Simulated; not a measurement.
# LiNbO2: Sn on a Nb site, part 3 of 4

Aim: put Sn on a Nb site into a supercell of LiNbO2 (P6_3/mmc host), relax it, and see where its spin, its levels and any extra charge sit.

DFT PBE, scalar-relativistic, plane waves, PAW. Earlier steps stand in the parts before.

## Step 4: The neutral defect

File input.yaml:

```yaml
crystal:
  lattice:
    - [5.842, 0.0, 0.0]
    - [-2.921, 5.05932, 0.0]
    - [0.0, 0.0, 10.459]
  atoms:
    - { symbol: Li, position: [-0.0003438053, -0.0003810138, -0.0005820433] }
    - { symbol: Li, position: [-0.000290645, 0.4998285622, -0.000620845] }
    - { symbol: Li, position: [0.4996807828, -0.0003148047, 0.0014704616] }
    - { symbol: Li, position: [0.4997397289, 0.4998324114, -0.0005800715] }
    - { symbol: Li, position: [-0.0004492319, -0.0003060322, 0.5010291486] }
    - { symbol: Li, position: [-0.0001854285, 0.4999158023, 0.5010327333] }
    - { symbol: Li, position: [0.4997698263, -0.0002225197, 0.4989799043] }
    - { symbol: Li, position: [0.4999013197, 0.4999732459, 0.5010140237] }
    - { symbol: Sn, position: [0.166514842, 0.3333176302, 0.7502136473], spin: 0.2 }
    - { symbol: Nb, position: [0.1690524089, 0.834421298, 0.7501934126] }
    - { symbol: Nb, position: [0.6651534694, 0.3303741355, 0.7502094551] }
    - { symbol: Nb, position: [0.6650682961, 0.8344078083, 0.7502416612] }
    - { symbol: Nb, position: [0.3330816644, 0.166381103, 0.2502115108] }
    - { symbol: Nb, position: [0.3330916408, 0.6664638434, 0.2502019557] }
    - { symbol: Nb, position: [0.8330131605, 0.1664176557, 0.2501943584] }
    - { symbol: Nb, position: [0.8330854375, 0.66643974, 0.2501987449] }
    - { symbol: O, position: [0.1664191187, 0.3330921997, 0.1245085893] }
    - { symbol: O, position: [0.1650452561, 0.8324153178, 0.1252881134] }
    - { symbol: O, position: [0.6670393356, 0.3344581216, 0.1252797583] }
    - { symbol: O, position: [0.6670843792, 0.8324244116, 0.1253013216] }
    - { symbol: O, position: [0.3441302489, 0.1552628235, 0.6156067372], spin: 0.2 }
    - { symbol: O, position: [0.3444979554, 0.6890272498, 0.6155367557], spin: 0.2 }
    - { symbol: O, position: [0.8106414487, 0.1550470235, 0.6155288363], spin: 0.2 }
    - { symbol: O, position: [0.8330148018, 0.666293542, 0.6242501308] }
    - { symbol: O, position: [0.1663926663, 0.3330979841, 0.3758901716] }
    - { symbol: O, position: [0.1650347515, 0.8323846966, 0.3751181533] }
    - { symbol: O, position: [0.6670824397, 0.3344636038, 0.3751113074] }
    - { symbol: O, position: [0.6671100691, 0.8324535159, 0.3751002574] }
    - { symbol: O, position: [0.3440917139, 0.1551313725, 0.8848235386], spin: 0.2 }
    - { symbol: O, position: [0.3444896764, 0.6891540421, 0.8848973284], spin: 0.2 }
    - { symbol: O, position: [0.8107758998, 0.1550685044, 0.8848804619], spin: 0.2 }
    - { symbol: O, position: [0.8330603659, 0.6662445615, 0.8761732361] }
magnetization:
  spin_polarized: true
basis:
  ecutwfc: 420
  fft_grid_basis: typed
kpoints:
  mp_grid: { grid: [3, 3, 1] }
hamiltonian:
  xc: pbe
  pseudopotentials: { kind: paw }
scf:
  occupations: { method: gaussian, width: 0.05 }
output:
  forces: true
  stress: false
  eigenvalues: true
  bader: true
  write_density: true
  volumetric_format: npy
  populations: true
```

Run with:

```console
$ dft run input.yaml --threads 4 --pin off --max-ram 10240MiB --backend cpu --events-out ev --progress --plain --runs-dir out
```

The program printed:

```text
Warning: RAYON_NUM_THREADS=4 ignored (pool sized by the plan → 4); use --threads N
Engine: dft, x86_64-unknown-linux-gnu
Pseudopotentials: kind: paw
Pseudopotential: Li, paw, valence charge 3, recommended cutoff 420 eV (normal), Li.paw
Pseudopotential: Sn, paw, valence charge 14, recommended cutoff 420 eV (normal), Sn.paw
Pseudopotential: Nb, paw, valence charge 13, recommended cutoff 420 eV (normal), Nb.paw
Pseudopotential: O, paw, valence charge 6, recommended cutoff 420 eV (normal), O.paw
Functional definition: PBE
  parameter kappa = 0.804
  parameter beta = 0.06672455060314922
  exchange = pbe_x(kappa = kappa, mu = beta*pi^2/3)
  correlation = pbe_c(beta = beta)
Crystal: 32 atoms, lattice volume = 309.132 Å³
Basis set: ecut = 420 eV, 6035 PW (Γ), exchange–correlation on 80×80×144 points (8 copies of the dense FFT grid, shifted against one another)
Bands: 146, of which v1, the nominal top of the filled ones, is band 113 counted from 1 (112 counted from 0)
Symmetry: 1 space group operations
Space group: P1 (ITA 1), of the structure as read, at distance tolerance 6.8e-5 Å
Magnetic group: BNS 1.1 (UNI 1), of the structure as read, at distance tolerance 6.8e-5 Å
k-points: 5 of 9 (time reversal used)
Non-local potential: Li, projectors of the file, l = 0: 3, l = 1: 2, l = 2: 1
Non-local potential: Sn, projectors of the file, l = 0: 2, l = 1: 2, l = 2: 2, l = 3: 2
Non-local potential: Nb, projectors of the file, l = 0: 3, l = 1: 2, l = 2: 2, l = 3: 1
Non-local potential: O, projectors of the file, l = 0: 2, l = 1: 2, l = 2: 1
PAW form: soft (Blöchl's): semilocal exchange-correlation on the pseudo side does not see the compensation charge
PAW one-centre angular grid: Li, 110 points (default); XC on 64 Gauss nodes
PAW one-centre angular grid: Sn, 590 points (default); XC on 64 Gauss nodes
PAW one-centre angular grid: Nb, 590 points (default); XC on 64 Gauss nodes
PAW one-centre angular grid: O, 110 points (default); XC on 64 Gauss nodes
Initial density: superposition of atomic densities (chi_scale 0.1, normalization cell, long waves kept (reshape's long-wave potential 0.17 eV rms))
Starting moments: Σ|m| = 1.4 μB on 7 of 32 sites
Initial wavefunctions: pseudopotential atomic-orbital guess
Functional: x = pbe(κ = 0.804, μ = 0.2195149727645171), c = pbe(β = 0.06672455060314922)
SCF iter   1: F=—  HF=-48630.354984 eV  |F-HF|=—  |Δ(HF+E_count)|=         —  Δρ=3.63e-2 (↑3.63e-2 ↓2.96e-2)  dr2=1.38e1  dr2_m=1.33e-1  M=0.278 μB ∫|m|=0.329 μB  β_m=0.30  ethr=3.10e-3  ⟨swp⟩=5.8  Hψ=5841  notcnv=0  defer=6
Mixer restart at iter 1: flushing history
preconditioner: auto → Resta (q_TF=auto, 2.588 Å⁻¹)  ε∞=5.6  [insulator: Δε(μ)=0.212 eV  Ē_g=12.222 eV  σ=0.050 eV  W_gap=0.54  n_scr=98 (ndim 8)  ℏωp=26.1 eV  f_vac=0.000  D(μ)=9.14/eV (n_scr^D=66)  ε∞_Penn≈5.6]
spin=Collinear: Resta preconditioning applied to the charge; magnetization (m = ρ↑ − ρ↓) channel mixes plain (no charge-response kernel on spin).
SCF iter   2: F=—  HF=-48629.085029 eV  |F-HF|=—  |Δ(HF+E_count)|=    1.27e0  Δρ=2.01e-2 (↑2.01e-2 ↓1.91e-2)  dr2=4.12e0  dr2_m=6.10e-2  M=0.319 μB ∫|m|=0.360 μB  β_m=0.44  ethr=3.10e-3  ⟨swp⟩=2.0  Hψ=1826  notcnv=0  defer=200
preconditioner: auto → Kerker (q_TF=auto, 2.588 Å⁻¹)  [metal: Δε(μ)=0.086 eV  Ē_g=12.388 eV  σ=0.050 eV  W_gap=0.50  n_scr=98 (ndim 8)  ℏωp=26.1 eV  f_vac=0.000  D(μ)=8.31/eV (n_scr^D=54)]
spin=Collinear: Kerker preconditioning applied to the charge; magnetization (m = ρ↑ − ρ↓) channel mixes plain (no charge-response kernel on spin).
SCF iter   3: F=—  HF=-48634.481287 eV  |F-HF|=—  |Δ(HF+E_count)|=    5.40e0  Δρ=1.27e-2 (↑1.17e-2 ↓1.27e-2)  dr2=2.10e0  dr2_m=9.24e-3  M=0.606 μB ∫|m|=0.622 μB  β_m=0.72  ethr=1.83e-3  ⟨swp⟩=2.0  Hψ=1524  notcnv=0  defer=262
SCF iter   4: F=—  HF=-48637.378407 eV  |F-HF|=—  |Δ(HF+E_count)|=    2.90e0  Δρ=5.25e-3 (↑4.98e-3 ↓5.25e-3)  dr2=3.26e-1  dr2_m=3.38e-3  M=0.733 μB ∫|m|=0.758 μB  β_m=0.73  ethr=9.34e-4  ⟨swp⟩=2.2  Hψ=2333  notcnv=0  defer=275
SCF iter   5: F=—  HF=-48637.428563 eV  |F-HF|=—  |Δ(HF+E_count)|=   5.02e-2  Δρ=2.72e-3 (↑2.72e-3 ↓2.19e-3)  dr2=9.33e-2  dr2_m=1.37e-3  M=0.744 μB ∫|m|=0.771 μB  β_m=0.78  ethr=1.45e-4  ⟨swp⟩=2.1  Hψ=2218  notcnv=0  defer=275
SCF iter   6: F=—  HF=-48637.429169 eV  |F-HF|=—  |Δ(HF+E_count)|=   6.06e-4  Δρ=1.27e-3 (↑1.27e-3 ↓1.07e-3)  dr2=2.06e-2  dr2_m=3.47e-4  M=0.702 μB ∫|m|=0.726 μB  β_m=0.83  ethr=4.15e-5  ⟨swp⟩=1.7  Hψ=1766  notcnv=0  defer=276
SCF iter   7: F=—  HF=-48637.438236 eV  |F-HF|=—  |Δ(HF+E_count)|=   9.07e-3  Δρ=4.69e-4 (↑4.39e-4 ↓4.69e-4)  dr2=5.70e-3  dr2_m=9.98e-5  M=0.655 μB ∫|m|=0.676 μB  β_m=0.91  ethr=9.16e-6  ⟨swp⟩=2.0  Hψ=2130  notcnv=0  defer=277
SCF iter   8: F=—  HF=-48637.437796 eV  |F-HF|=—  |Δ(HF+E_count)|=   4.40e-4  Δρ=2.48e-4 (↑2.48e-4 ↓2.25e-4)  dr2=2.19e-3  dr2_m=6.87e-5  M=0.603 μB ∫|m|=0.623 μB  β_m=0.96  ethr=2.53e-6  ⟨swp⟩=2.0  Hψ=2227  notcnv=0  defer=278
SCF iter   9: F=—  HF=-48637.437615 eV  |F-HF|=—  |Δ(HF+E_count)|=   1.80e-4  Δρ=1.46e-4 (↑1.46e-4 ↓1.12e-4)  dr2=8.76e-4  dr2_m=1.86e-5  M=0.568 μB ∫|m|=0.586 μB  β_m=0.98  ethr=9.72e-7  ⟨swp⟩=2.0  Hψ=2227  notcnv=0  defer=278
[... 2 lines left out ...]
SCF iter  12: F=—  HF=-48637.437506 eV  |F-HF|=—  |Δ(HF+E_count)|=   5.27e-5  Δρ=4.15e-5 (↑3.80e-5 ↓4.15e-5)  dr2=7.77e-5  dr2_m=2.16e-7  M=0.499 μB ∫|m|=0.515 μB  β_m=0.93  ethr=1.31e-7  ⟨swp⟩=2.0  Hψ=2314  notcnv=0  defer=278
SCF iter  13: F=—  HF=-48637.437403 eV  |F-HF|=—  |Δ(HF+E_count)|=   1.03e-4  Δρ=2.17e-5 (↑1.98e-5 ↓2.17e-5)  dr2=1.82e-5  dr2_m=9.89e-8  M=0.490 μB ∫|m|=0.506 μB  β_m=0.97  ethr=3.45e-8  ⟨swp⟩=2.0  Hψ=2102  notcnv=0  defer=278
SCF iter  14: F=—  HF=-48637.437399 eV  |F-HF|=—  |Δ(HF+E_count)|=   3.25e-6  Δρ=1.71e-5 (↑1.60e-5 ↓1.71e-5)  dr2=3.28e-6  dr2_m=2.88e-7  M=0.487 μB ∫|m|=0.504 μB  β_m=0.98  ethr=8.10e-9  ⟨swp⟩=2.0  Hψ=1982  notcnv=0  defer=278
SCF iter  15: F=—  HF=-48637.437400 eV  |F-HF|=—  |Δ(HF+E_count)|=   3.06e-7  Δρ=1.03e-5 (↑9.63e-6 ↓1.03e-5)  dr2=1.27e-6  dr2_m=1.76e-7  M=0.490 μB ∫|m|=0.506 μB  β_m=0.99  ethr=1.46e-9  ⟨swp⟩=2.0  Hψ=2165  notcnv=0  defer=278
SCF iter  16: F=—  HF=-48637.437400 eV  |F-HF|=—  |Δ(HF+E_count)|=   1.82e-7  Δρ=6.36e-6 (↑6.18e-6 ↓6.36e-6)  dr2=6.49e-7  dr2_m=5.73e-8  M=0.492 μB ∫|m|=0.508 μB  β_m=1.00  ethr=5.66e-10  ⟨swp⟩=2.0  Hψ=2406  notcnv=0  defer=278
SCF iter  17: F=—  HF=-48637.437400 eV  |F-HF|=—  |Δ(HF+E_count)|=   4.41e-8  Δρ=6.43e-6 (↑6.11e-6 ↓6.43e-6)  dr2=3.88e-7  dr2_m=2.88e-8  M=0.493 μB ∫|m|=0.509 μB  β_m=0.86  ethr=2.89e-10  ⟨swp⟩=2.0  Hψ=2206  notcnv=0  defer=278
SCF iter  18: F=—  HF=-48637.437400 eV  |F-HF|=—  |Δ(HF+E_count)|=   7.84e-9  Δρ=2.53e-6 (↑2.53e-6 ↓2.49e-6)  dr2=4.03e-8  dr2_m=1.17e-8  M=0.494 μB ∫|m|=0.510 μB  β_m=0.91  ethr=1.73e-10  ⟨swp⟩=2.1  Hψ=2363  notcnv=0  defer=278
SCF iter  19: F=—  HF=-48637.437400 eV  |F-HF|=—  |Δ(HF+E_count)|=   3.82e-8  Δρ=1.07e-6 (↑1.07e-6 ↓9.14e-7)  dr2=9.20e-9  dr2_m=1.49e-9  M=0.495 μB ∫|m|=0.511 μB  β_m=0.96  ethr=1.79e-11  ⟨swp⟩=2.5  Hψ=2600  notcnv=0  defer=278
SCF iter  20: F=—  HF=-48637.437400 eV  |F-HF|=—  |Δ(HF+E_count)|=   6.44e-9  Δρ=7.95e-7 (↑5.95e-7 ↓7.95e-7)  dr2=5.44e-9  dr2_m=3.66e-10  M=0.495 μB ∫|m|=0.512 μB  β_m=0.89  ethr=4.09e-12  ⟨swp⟩=7.8  Hψ=6537  notcnv=0
SCF iter  21: F=-48637.437400 eV  HF=-48637.437400 eV  |F-HF|=5.89e-10  |Δ(HF+E_count)|=  4.66e-10  Δρ=2.23e-7 (↑1.99e-7 ↓2.23e-7)  dr2=8.86e-10  dr2_m=1.36e-11  M=0.495 μB ∫|m|=0.512 μB  ethr=2.42e-12  ⟨swp⟩=3.0  Hψ=3240  notcnv=0
SCF 1 converged in 21 iterations: F = -48637.437400 eV  dr2 = 8.86e-10
SCF converged after 21 iterations
Magnetization: 0.4954 μB (112.7477 up, 112.2523 down)
Absolute magnetization: 0.5102 μB (∫|ρ↑−ρ↓|, with the PAW one-centre terms)
Spin contamination: 0.0009 ħ² per cell (⟨S²⟩ above its minimum at these occupations)
Per-site moments (μB) at R_I (Å): [(-0.00010901865400154092, 0.873043270095968), (-0.0001086020183183904, 0.8736698833999235), (0.001963187784919933, 0.8203279705044255), (-0.00010911918392147465, 0.8734583912772386), (-0.00010898978564058413, 0.8728420944581335), (-0.00010865809854395322, 0.8735751052358808), (0.0019663874538138914, 0.8206461901851597), (-0.00010866766396593533, 0.8732386126699525), (0.0220729399815794, 0.9424584428729548), (0.029217285872621644, 0.8869080144223872), (0.027784071991179354, 0.8869447379442255), (0.030670990243378538, 0.886807400825827), (0.0008935389232273924, 0.8810531960416415), (0.0009315194421663333, 0.88104181321062), (0.0009140323265087439, 0.8810087558891763), (0.0008589897390871367, 0.8777120326703299), (0.0003811729556775535, 0.8804259770834935), (0.0002914809219050397, 0.8777120326703299), (0.00029276188708288414, 0.8777700521406805), (0.00029043773096013796, 0.8777197313034831), (0.03387270363481488, 0.8214492084499924), (0.033150507897571645, 0.8206461901851597), (0.033447080029172446, 0.8208255713412458), (0.0007986331014156419, 0.8752063248360004), (0.0003810427350981766, 0.8806927207255113), (0.00029127076289669633, 0.8777179823174416), (0.00029269334166452616, 0.8777439950075174), (0.00029053364762686207, 0.8777361880815658), (0.03386944398832345, 0.8213543880937132), (0.033143911911141105, 0.8203279705044255), (0.03349038912165423, 0.8213027839072639), (0.0007980479748716839, 0.8750466746255159)]
Free energy (F): -48637.437400 eV
Harris-Foulkes:  -48637.437400 eV  (|F-HF|=5.89e-10)
Internal energy: -48637.422405 eV  (E = F + TS)
E sigma→0 (E₀):  -48637.429902 eV
Entropy (-TS):   -0.014995 eV (-0.469 meV/atom)
Fermi energy:    12.772676 eV
--- Per-component energies (eV) ---
  E_band       = -1271.232579
  E_kinetic    = 5964.187033
  E_local      = -12767.135925  (includes V_loc(G=0)·N_el)
  E_nonlocal   = 1295.638582
  E_hartree    = 4623.481843
  E_xc         = -2896.996638
  E_vxc        = -3230.455575  (∫ρ·V_xc dr)
  E_paw        = -28347.138508  (= ΣΔE_a)
  E_vpaw       = -1780.471087  (= ΣTr[D̂ρ^β])
  E_aug_tail   = 0.039369  (compensation charges beyond the density's cutoff)
  E_ewald      = -16509.498162
  E_smearing   = -0.014995  (= −TS)
  E_closure    = -0.000000  (closes the sum)
  Σ components = -48637.437400   (vs F -48637.437400, Δ=0.00e0)
--- Forces (eV/Å), atoms counted from 1 ---
  atom   1  Li     0.00008436    -0.00123371    -0.00654668
  atom   2  Li    -0.00163352     0.00043790    -0.00533942
  atom   3  Li     0.00047269     0.00243147     0.03165524
  atom   4  Li     0.00278648     0.00032678    -0.00616297
  atom   5  Li     0.00111497    -0.00130904     0.00543933
  atom   6  Li    -0.00203033    -0.00015125     0.00491983
  atom   7  Li    -0.00103028     0.00077823    -0.03294977
  atom   8  Li     0.00169887    -0.00061499     0.00583985
  atom   9  Sn    -0.00323936    -0.00259184     0.00001766
  atom  10  Nb    -0.01891516    -0.02216324     0.00298586
  atom  11  Nb    -0.00312794     0.03890508     0.00129284
  atom  12  Nb     0.02314852    -0.01365956    -0.00583199
  atom  13  Nb    -0.03820896     0.02513136    -0.00095356
  atom  14  Nb     0.00036774    -0.04259810     0.00033732
  atom  15  Nb     0.03904660     0.02174890     0.00036530
  atom  16  Nb    -0.00246096    -0.00237235     0.00056125
  atom  17  O     -0.00110938     0.00033129    -0.03668484
  atom  18  O      0.01241793     0.00666522    -0.02170876
  atom  19  O      0.00206802    -0.01448338    -0.02107913
  atom  20  O     -0.01204677     0.00657578    -0.02369764
  atom  21  O     -0.01122136     0.00566635    -0.00843772
  atom  22  O     -0.00233239    -0.01852715    -0.01195514
  atom  23  O      0.01618973     0.00881502    -0.00337508
  atom  24  O      0.00102294     0.00313267     0.00191893
  atom  25  O      0.00008356     0.00018079     0.03751737
  atom  26  O      0.01220712     0.00806216     0.02264723
  atom  27  O      0.00012234    -0.01432941     0.02290595
  atom  28  O     -0.01260386     0.00537761     0.02384937
  atom  29  O     -0.01201794     0.01139924     0.00577353
  atom  30  O      0.00079776    -0.02496090     0.01065869
  atom  31  O      0.01006437     0.00857027     0.00751881
  atom  32  O     -0.00171530     0.00445878    -0.00148196
  max |Σ_I F_I| component: 4.66e-7 eV/Å
--- Band table (eV; the first three rows and the last of 10) ---
  k-point 0 ↑: bands = ["-42.8123", "-42.6778", "-42.6763", "-42.6569", "-42.4775", "-42.4774", "-42.4688", "-32.6070", "-32.6067", "-32.5887", "-32.5886", "-32.5878", "-32.5874", "-31.9873", "-31.9866", "-19.6111", "-19.4668", "-19.4667", "-19.4612", "-19.2617", "-19.2589", "-19.0659", "-19.0472", "-18.7945", "-18.7929", "-18.6769", "-18.6768", "-18.6733", "-18.6527", "-18.4217", "-18.4204", "-18.4103", "-18.4082", "-18.4081", "-18.1308", "-18.1307", "-8.9646", "-8.9635", "-8.8783", "-8.8778", "-8.8447", "-7.1931", "-6.9362", "-6.3284", "-6.3025", "-6.3019", "-6.2177", "-6.0649", "-6.0424", "-6.0416", "-6.0240", "-5.9123", "-5.7703", "-5.6349", "-5.6329", "-5.5558", "-5.5546", "3.4216", "5.3974", "5.6330", "5.6331", "5.7180", "5.9113", "5.9895", "5.9903", "6.1820", "6.2631", "6.2638", "6.5531", "6.5844", "6.5849", "6.7243", "6.9027", "6.9034", "7.4749", "7.4780", "7.4783", "7.5250", "7.5258", "7.9804", "7.9811", "8.0122", "8.0302", "8.0303", "8.2069", "8.2079", "8.4933", "8.7179", "8.7800", "8.7802", "8.7908", "8.7912", "8.8275", "8.8282", "8.8396", "8.8413", "8.8546", "8.8564", "8.9000", "9.1267", "9.1275", "9.4624", "9.6714", "9.9155", "9.9193", "11.9219", "11.9235", "11.9553", "12.1511", "12.2173", "12.2177", "12.5320", "13.1941", "14.3033", "14.9500", "14.9501", "15.1313", "15.1365", "15.7742", "15.7772", "15.7919", "16.1578", "16.1684", "16.1688", "16.4714", "16.4736", "16.5486", "16.5496", "16.5989", "16.6087", "16.6102", "16.6609", "17.0789", "17.1709", "17.1721", "17.2919", "17.2935", "17.2936", "17.3778", "17.6248", "17.6312", "17.7225", "17.7912", "17.7914", "17.8069", "18.3595"]
[... 3 lines left out ...]
--- Löwdin populations: 32 sites ---
  site symbol       q [e]    m [muB]
     0     Li      2.2592     0.0001
     1     Li      2.2592     0.0001
     2     Li      2.2683     0.0016
     3     Li      2.2592     0.0001
     4     Li      2.2592     0.0001
     5     Li      2.2592     0.0001
     6     Li      2.2683     0.0016
     7     Li      2.2592     0.0001
     8     Sn     12.9533     0.0378
     9     Nb     12.0929     0.0681
    10     Nb     12.0933     0.0651
    11     Nb     12.0926     0.0711
    12     Nb     12.1200     0.0017
    13     Nb     12.1201     0.0017
    14     Nb     12.1200     0.0017
    15     Nb     12.1145     0.0020
    16      O      6.7185     0.0003
    17      O      6.7114     0.0003
    18      O      6.7114     0.0003
    19      O      6.7114     0.0003
    20      O      6.7926     0.0388
    21      O      6.7931     0.0381
    22      O      6.7930     0.0384
    23      O      6.7325    -0.0001
    24      O      6.7184     0.0003
    25      O      6.7114     0.0003
    26      O      6.7113     0.0003
    27      O      6.7114     0.0003
    28      O      6.7927     0.0388
    29      O      6.7930     0.0381
    30      O      6.7929     0.0384
    31      O      6.7324    -0.0001
  spilling = 0.005662 (of n_electrons = 225.000000)
--- Bader charges: 32 sites ---
  site symbol  charge [e]  shift [e]    m [muB]
     0     Li      0.8964     0.0007    -0.0001
     1     Li      0.8964     0.0007    -0.0001
     2     Li      0.8895     0.0010     0.0014
     3     Li      0.8964     0.0007    -0.0001
     4     Li      0.8964     0.0007    -0.0001
     5     Li      0.8964     0.0007    -0.0001
     6     Li      0.8895     0.0010     0.0014
     7     Li      0.8964     0.0007    -0.0001
     8     Sn      1.3230     0.0015     0.0694
     9     Nb      1.8022     0.0003     0.0605
    10     Nb      1.8017     0.0003     0.0578
    11     Nb      1.8023     0.0003     0.0632
    12     Nb      1.7355     0.0002     0.0017
    13     Nb      1.7354     0.0002     0.0018
    14     Nb      1.7355     0.0002     0.0018
    15     Nb      1.7596     0.0000     0.0016
    16      O     -1.3010     0.0003     0.0004
    17      O     -1.2939     0.0003     0.0005
    18      O     -1.2939     0.0003     0.0005
    19      O     -1.2939     0.0003     0.0005
    20      O     -1.3109     0.0007     0.0380
    21      O     -1.3114     0.0007     0.0373
    22      O     -1.3112     0.0007     0.0376
    23      O     -1.3102     0.0002     0.0027
    24      O     -1.3010     0.0003     0.0004
    25      O     -1.2939     0.0003     0.0005
    26      O     -1.2938     0.0003     0.0005
    27      O     -1.2939     0.0003     0.0005
    28      O     -1.3109     0.0007     0.0380
    29      O     -1.3113     0.0007     0.0373
    30      O     -1.3112     0.0007     0.0377
    31      O     -1.3101     0.0002     0.0027
  estimated error of the sums over rays = 8.0e-4 e
```

It took 62 s on 4 threads of Intel Xeon 6975P-C (Granite Rapids), shared host; peak memory 1.4 GiB.

Density of the defect cell less that of the perfect one in a lattice plane of the grid's cell (edges 5.84 and 10.46 Å, at 0.330 of the third edge), which holds Sn and Nb and O.

Ten even steps from '0' (-0.49 e/Å³) to '9' (10.27 e/Å³):
```
00000000000000
00000000000000
00000000000000
00100000000000
00950000000000
00000000000000
00000000000000
00000000000000
00000000000000
00000000000000
00000000000000
00000000000000
00000000000000
00000000000000
00000000000000
00000000000000
00000000000000
00000000000000
00000000000000
00000000000000
```
Columns run along the first of these edges and rows up along the second, over one cell in 14 and 20 even steps from the bottom left corner. Atoms in the plane (fractional): Sn at (0.17, 0.75), Nb at (0.67, 0.75), O at (0.17, 0.12), O at (0.67, 0.13), O at (0.17, 0.38), O at (0.67, 0.38).

[end of part 3 of 4]
